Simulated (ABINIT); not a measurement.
Write the native input for ABINIT 10.8.3 (patched build) that does the following.

```
Task                : equation of state
Functional          : LDA
Potentials or basis : JTH PAW LDA v2.0
Cutoff              : 463 eV
k mesh              : 6 × 6 × 6
Occupations         : fermi-dirac, width 0.05 eV
Spin                : no spin polarisation
Fine-grid cutoff    : 925.187 eV
```

The system is Ga3Se.

```xyz
4
Lattice="4.4325 0.0000 0.0000 0.0000 4.4325 0.0000 0.0000 0.0000 4.4325" Properties=species:S:1:pos:R:3 pbc="T T T"
Se    0.0000    0.0000    0.0000
Ga    2.2162    2.2162    0.0000
Ga    2.2162    0.0000    2.2162
Ga    0.0000    2.2162    2.2162
```

The cell comes from a database or a generator and needn't be the stable form of this composition.

The input as run:

run.abi

```
# Datasets: one volume each
ndtset 7
getwfk -1
scalecart1 3*0.9795861087
scalecart2 3*0.9864848297
scalecart3 3*0.9932883884
scalecart4 3*1.0000000000
scalecart5 3*1.0066227096
scalecart6 3*1.0131594038
scalecart7 3*1.0196128224

# Pseudopotentials
pp_dirpath "./"
pseudos "Se.LDA_PW-JTH.xml, Ga.LDA_PW-JTH.xml"

# Structure
acell 3*1.0 Angstrom
rprim
     4.4324650000     0.0000000000     0.0000000000
     0.0000000000     4.4324650000     0.0000000000
     0.0000000000     0.0000000000     4.4324650000
ntypat 2
znucl 34 31
natom 4
typat 1 2 2 2
xred
     0.0000000000     0.0000000000     0.0000000000
     0.5000000000     0.5000000000     0.0000000000
     0.5000000000     0.0000000000     0.5000000000
     0.0000000000     0.5000000000     0.5000000000

# Plane-wave basis
ecut 17.0
pawecutdg 34.0

# k points
kptopt 1
ngkpt 6 6 6
nshiftk 1
shiftk 0.0 0.0 0.0

# Exchange and correlation
ixc 7

# Bands and occupations
nband 27
occopt 3
tsmear 0.00183747

# SCF cycle
nstep 100
tolvrs 1.0e-9

# Output
iomode 3
prtwf 1
prtden 0
prteig 0
prtebands 0
enunit 1
```

Potentials or basis: JTH PAW LDA v2.0.

Run with:

```console
$ abinit run.abi > log 2>&1
```

Results of the run:

| Property | Result |
| --- | --- |
| Equilibrium volume | 19.33 Å³/atom (rough: see the caveat) |
| Bulk modulus | 56 GPa (rough) |

Caveat: pressures at fixed basis lie under the slope of the energies; the minimum lies near or beyond the end of the volumes run.

It took 3 min on 1 thread of Arm Neoverse V2, with other jobs on the host, peak memory 0.15 GiB.
